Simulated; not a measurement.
# C₃H₁₁GeInSi: a spread of methods and bases, part 2 of 2

Gaussian basis; the settings change from run to run. The steps go on from the part before.

### 8 wPBEh/def2-mTZVPP

Options: multiplicity 3, a grid of angular degree 23, relativity set to scalar.

Input file in.yaml:

```yaml
crystal:
  periodic: [false, false, false]
  atoms:
    - {symbol: C, position_ang: [1.124411, -2.522510, -0.999718]}
    - {symbol: Si, position_ang: [1.433002, -0.899627, -0.133845]}
    - {symbol: C, position_ang: [0.347374, 0.499069, -0.689968]}
    - {symbol: C, position_ang: [-0.554251, 1.028572, 0.152330]}
    - {symbol: Ge, position_ang: [-1.700728, 2.475258, -0.461769]}
    - {symbol: In, position_ang: [-0.646463, 0.210088, 2.168325]}
    - {symbol: H, position_ang: [1.374998, -2.436964, -2.060391]}
    - {symbol: H, position_ang: [0.073273, -2.807462, -0.920274]}
    - {symbol: H, position_ang: [1.735633, -3.320266, -0.571900]}
    - {symbol: H, position_ang: [1.074419, -1.065344, 1.336468]}
    - {symbol: H, position_ang: [2.885311, -0.570572, -0.160388]}
    - {symbol: H, position_ang: [0.441984, 0.876989, -1.714321]}
    - {symbol: H, position_ang: [-1.370113, 2.828618, -1.926064]}
    - {symbol: H, position_ang: [-3.181379, 2.059061, -0.355893]}
    - {symbol: H, position_ang: [-1.508216, 3.720908, 0.425290]}
    - {symbol: H, position_ang: [0.214502, 1.009270, 3.430436]}
    - {symbol: H, position_ang: [-1.743746, -1.085078, 2.481673]}
basis:
  gaussian: {orbitals: def2-mTZVPP, final_grid: {core_spheres: 8, valence_spheres: 7, degree: 23}}
magnetization: {spin_polarized: true, initial_magnetization: 2}
hamiltonian: {xc: {name: wPBEh}, pseudopotentials: {relativity: scalar}}
output: {forces: true}
```

On the command line:

```console
$ dft run in.yaml --threads 2 --pin off --events-out ev --progress --plain --max-ram 32768MiB --backend cpu
```

What it wrote (excerpt; [...] marks lines left out):

```text
Functional definition: wPBEh
  name "wPBEh"
  cite "Heyd, Scuseria & Ernzerhof, J. Chem. Phys. 118, 8207 (2003) doi:10.1063/1.1564060"
  cite "Krukau, Vydrov, Izmaylov & Scuseria, J. Chem. Phys. 125, 224106 (2006) doi:10.1063/1.2404663"
  cite "Heyd & Scuseria, J. Chem. Phys. 120, 7274 (2004) doi:10.1063/1.1668634"
  cite "Ernzerhof & Perdew, J. Chem. Phys. 109, 3313 (1998) doi:10.1063/1.476928"
  cite "Perdew, Burke & Ernzerhof, Phys. Rev. Lett. 77, 3865 (1996) doi:10.1103/PhysRevLett.77.3865"
  parent pbe
[...]
2085 factors; integrals over basis functions are off by at most 1.4e-3 eV
158 factors; integrals over basis functions are off by at most 3.3e-7 eV
[...]
mean field -73324.57814218 eV, -2694.6285455411 hartree, gradient 5.1e-8 eV, S^2 2.010040; 4 other end points of the search recorded, 0 dependent functions left out
[...]
Atom 7 at     0.073273    -2.807462    -0.920274 Å, force    -0.000688    -0.005355    -0.001355 eV/Å
Atom 8 at     1.735633    -3.320266    -0.571900 Å, force     0.021465    -0.064853    -0.001371 eV/Å
Atom 9 at     1.074419    -1.065344     1.336468 Å, force    -0.001374     0.018412    -0.012711 eV/Å
Atom 10 at     2.885311    -0.570572    -0.160388 Å, force     0.048979    -0.020926     0.001419 eV/Å
Atom 11 at     0.441984     0.876989    -1.714321 Å, force     0.357751     0.106089     0.135580 eV/Å
Atom 12 at    -1.370113     2.828618    -1.926064 Å, force    -0.018400    -0.035828     0.136962 eV/Å
Atom 13 at    -3.181379     2.059061    -0.355893 Å, force     0.034002     0.152514    -0.049710 eV/Å
Atom 14 at    -1.508216     3.720908     0.425290 Å, force    -0.042448    -0.050362    -0.078109 eV/Å
Atom 15 at     0.214502     1.009270     3.430436 Å, force     0.010431    -0.028053     0.116957 eV/Å
Atom 16 at    -1.743746    -1.085078     2.481673 Å, force    -0.017885    -0.057077    -0.010071 eV/Å
Dipole moment:     0.158604    -0.244048    -0.285384 e Å
```

Run time: 74 s. Hardware: 2 threads of AMD EPYC 7R13, shared host; peak memory 1.2 GiB.

Largest force 8.706 eV/Å, dipole 1.96 D, ⟨S²⟩ 2.010.

### 9 RPA/x2c-TZVPPall

This run has charge +1, multiplicity 2, atoms shaken by 0.08 Å, a grid of angular degree 47, finite nuclei.

Input file in.yaml:

```yaml
crystal:
  periodic: [false, false, false]
  atoms:
    - {symbol: C, position_ang: [1.143494, -2.389864, -0.906062]}
    - {symbol: Si, position_ang: [1.530145, -0.996481, -0.192197]}
    - {symbol: C, position_ang: [0.161638, 0.479850, -0.768583]}
    - {symbol: C, position_ang: [-0.598624, 1.099493, 0.213069]}
    - {symbol: Ge, position_ang: [-1.643848, 2.564295, -0.462016]}
    - {symbol: In, position_ang: [-0.740377, 0.295491, 2.095280]}
    - {symbol: H, position_ang: [1.409208, -2.346452, -2.068464]}
    - {symbol: H, position_ang: [0.131620, -2.899464, -0.914677]}
    - {symbol: H, position_ang: [1.683435, -3.350460, -0.698513]}
    - {symbol: H, position_ang: [1.181888, -1.187429, 1.326357]}
    - {symbol: H, position_ang: [2.843677, -0.496674, -0.137665]}
    - {symbol: H, position_ang: [0.378230, 0.819959, -1.638476]}
    - {symbol: H, position_ang: [-1.387056, 2.783271, -1.916061]}
    - {symbol: H, position_ang: [-3.227154, 2.035113, -0.363567]}
    - {symbol: H, position_ang: [-1.414488, 3.697891, 0.381724]}
    - {symbol: H, position_ang: [0.178400, 1.057209, 3.522635]}
    - {symbol: H, position_ang: [-1.700205, -1.020616, 2.406848]}
basis:
  gaussian: {orbitals: x2c-TZVPPall, final_grid: {core_spheres: 20, valence_spheres: 16, degree: 47}, nuclear_model: gaussian}
total_charge: 1
magnetization: {spin_polarized: true, initial_magnetization: 1}
hamiltonian: {xc: {name: PBE}}
correlation: {method: rpa}
```

On the command line:

```console
$ dft run in.yaml --threads 2 --pin off --events-out ev --progress --plain --max-ram 32768MiB --backend cuda --devices 0, --max-vram 18GiB
```

What it wrote (excerpt; [...] marks lines left out):

```text
Functional definition: PBE
  name "PBE"
  cite "Perdew, Burke & Ernzerhof, Phys. Rev. Lett. 77, 3865 (1996) doi:10.1103/PhysRevLett.77.3865"
  parent pbe
[...]
2548 factors; integrals over basis functions are off by at most 1.1e-3 eV
[...]
mean field -228286.29537531 eV, -8389.3666170339 hartree, gradient 8.3e-6 eV, S^2 0.752906; 8 other end points of the search recorded, 0 dependent functions left out
35 core orbitals not correlated: weight in the atoms' cores, before any rotation towards them, 1.000 or more for the frozen orbitals, at most 0.000 for the correlated occupied ones
reference -228150.91783872 eV, -8384.3915843266 hartree; 27, 26 occupied and 335, 336 virtual orbitals, 2548 factors
Total energy: -228204.81818186 eV, -8386.3723854020 hartree
Relativity: scalar
```

It took 34 s on 1 × H100 (card shared with other runs) with 2 threads of AMD EPYC 7R13, shared host; peak host memory 2.2 GiB.

⟨S²⟩ 0.753.

### 10 MP2/def2-SVP

Set apart from the defaults: charge -1, multiplicity 2, a point charge of 0.50 e beside it, the search for lower states set to full.

Input file in.yaml:

```yaml
crystal:
  periodic: [false, false, false]
  atoms:
    - {symbol: C, position_ang: [1.124411, -2.522510, -0.999718]}
    - {symbol: Si, position_ang: [1.433002, -0.899627, -0.133845]}
    - {symbol: C, position_ang: [0.347374, 0.499069, -0.689968]}
    - {symbol: C, position_ang: [-0.554251, 1.028572, 0.152330]}
    - {symbol: Ge, position_ang: [-1.700728, 2.475258, -0.461769]}
    - {symbol: In, position_ang: [-0.646463, 0.210088, 2.168325]}
    - {symbol: H, position_ang: [1.374998, -2.436964, -2.060391]}
    - {symbol: H, position_ang: [0.073273, -2.807462, -0.920274]}
    - {symbol: H, position_ang: [1.735633, -3.320266, -0.571900]}
    - {symbol: H, position_ang: [1.074419, -1.065344, 1.336468]}
    - {symbol: H, position_ang: [2.885311, -0.570572, -0.160388]}
    - {symbol: H, position_ang: [0.441984, 0.876989, -1.714321]}
    - {symbol: H, position_ang: [-1.370113, 2.828618, -1.926064]}
    - {symbol: H, position_ang: [-3.181379, 2.059061, -0.355893]}
    - {symbol: H, position_ang: [-1.508216, 3.720908, 0.425290]}
    - {symbol: H, position_ang: [0.214502, 1.009270, 3.430436]}
    - {symbol: H, position_ang: [-1.743746, -1.085078, 2.481673]}
basis:
  gaussian: {orbitals: def2-SVP, point_charges: [{charge: 0.50, position_ang: [7.139, -0.198, -0.411]}]}
total_charge: -1
magnetization: {spin_polarized: true, initial_magnetization: 1}
hamiltonian: {xc: {name: HF}}
correlation: {method: mp2}
scf: {lower_state_search: full}
```

On the command line:

```console
$ dft run in.yaml --threads 2 --pin off --events-out ev --progress --plain --max-ram 32768MiB --backend cpu
```

What it wrote (excerpt; [...] marks lines left out):

```text
Functional definition: HF
  name "HF"
  cite "Fock, Z. Phys. 61, 126 (1930) doi:10.1007/BF01340294"
  parent pbe
[...]
1821 factors; integrals over basis functions are off by at most 1.4e-3 eV
[...]
mean field -72736.14373921 eV, -2673.0039800870 hartree, gradient 1.5e-6 eV, S^2 0.768278; 13 other end points of the search recorded, 0 dependent functions left out
21 core orbitals not correlated: weight in the atoms' cores, before any rotation towards them, 1.000 or more for the frozen orbitals, at most 0.000 for the correlated occupied ones
reference -72736.14373921 eV, -2673.0039800870 hartree; 28, 27 occupied and 124, 125 virtual orbitals, 1821 factors
second order -23.36756522 eV of doubles, -0.00000000 eV of singles
Total energy: -72759.51130443 eV, -2673.8627222698 hartree
```

Run time: 48 s. Hardware: 2 threads of AMD EPYC 7R13, shared host; peak memory 0.91 GiB.

⟨S²⟩ 0.768.

### 11 All runs side by side

| level | charge | multiplicity | geometry | functions | energy (eV) | time |
| --- | --- | --- | --- | --- | --- | --- |
| B97M-V/def2-TZVP | 0 | 1 | shaken, point charge | 294 | -72847.716 | 22 s |
| CAM-B3LYP/def2-TZVPD | -1 | 2 | shaken, point charge | 363 | -72871.484 | 36 s |
| B2GP-PLYP/def2-mTZVPP | 0 | 1 | shaken | 211 | -72818.695 | 18 s |
| B2PLYP/def2-TZVPP | 0 | 1 | scaled | 387 | -72837.115 | 23 s |
| PBE0-DH/def2-mTZVP | 0 | 1 | relaxed | 184 | -72838.208 | 22 s |
| PBE0-DH/def2-mTZVP | 0 | 3 | relaxed | 184 | -72834.188 | 58 s |
| wPBEh/def2-mTZVPP | 0 | 3 | relaxed | 211 | -73324.578 | 74 s |
| RPA/x2c-TZVPPall | 1 | 2 | shaken | 397 | -228204.818 | 34 s |
| MP2/def2-SVP | -1 | 2 | relaxed, point charge | 173 | -72759.511 | 48 s |

### 12 Outcome

What follows sums up all 2 parts.

```
quantity                        value
    runs                            9
quickest  B2GP-PLYP/def2-mTZVPP, 18 s
 slowest      wPBEh/def2-mTZVPP, 74 s
```

The jobs differ in tasks and options as well as level. At the PBE0-D4/def2-TZVP geometry and in the same state, runs without warnings or point charges leave forces up to 0.15 eV/Å (PBE0-DH/def2-mTZVP), against 2.6 eV/Å where the atoms were moved.
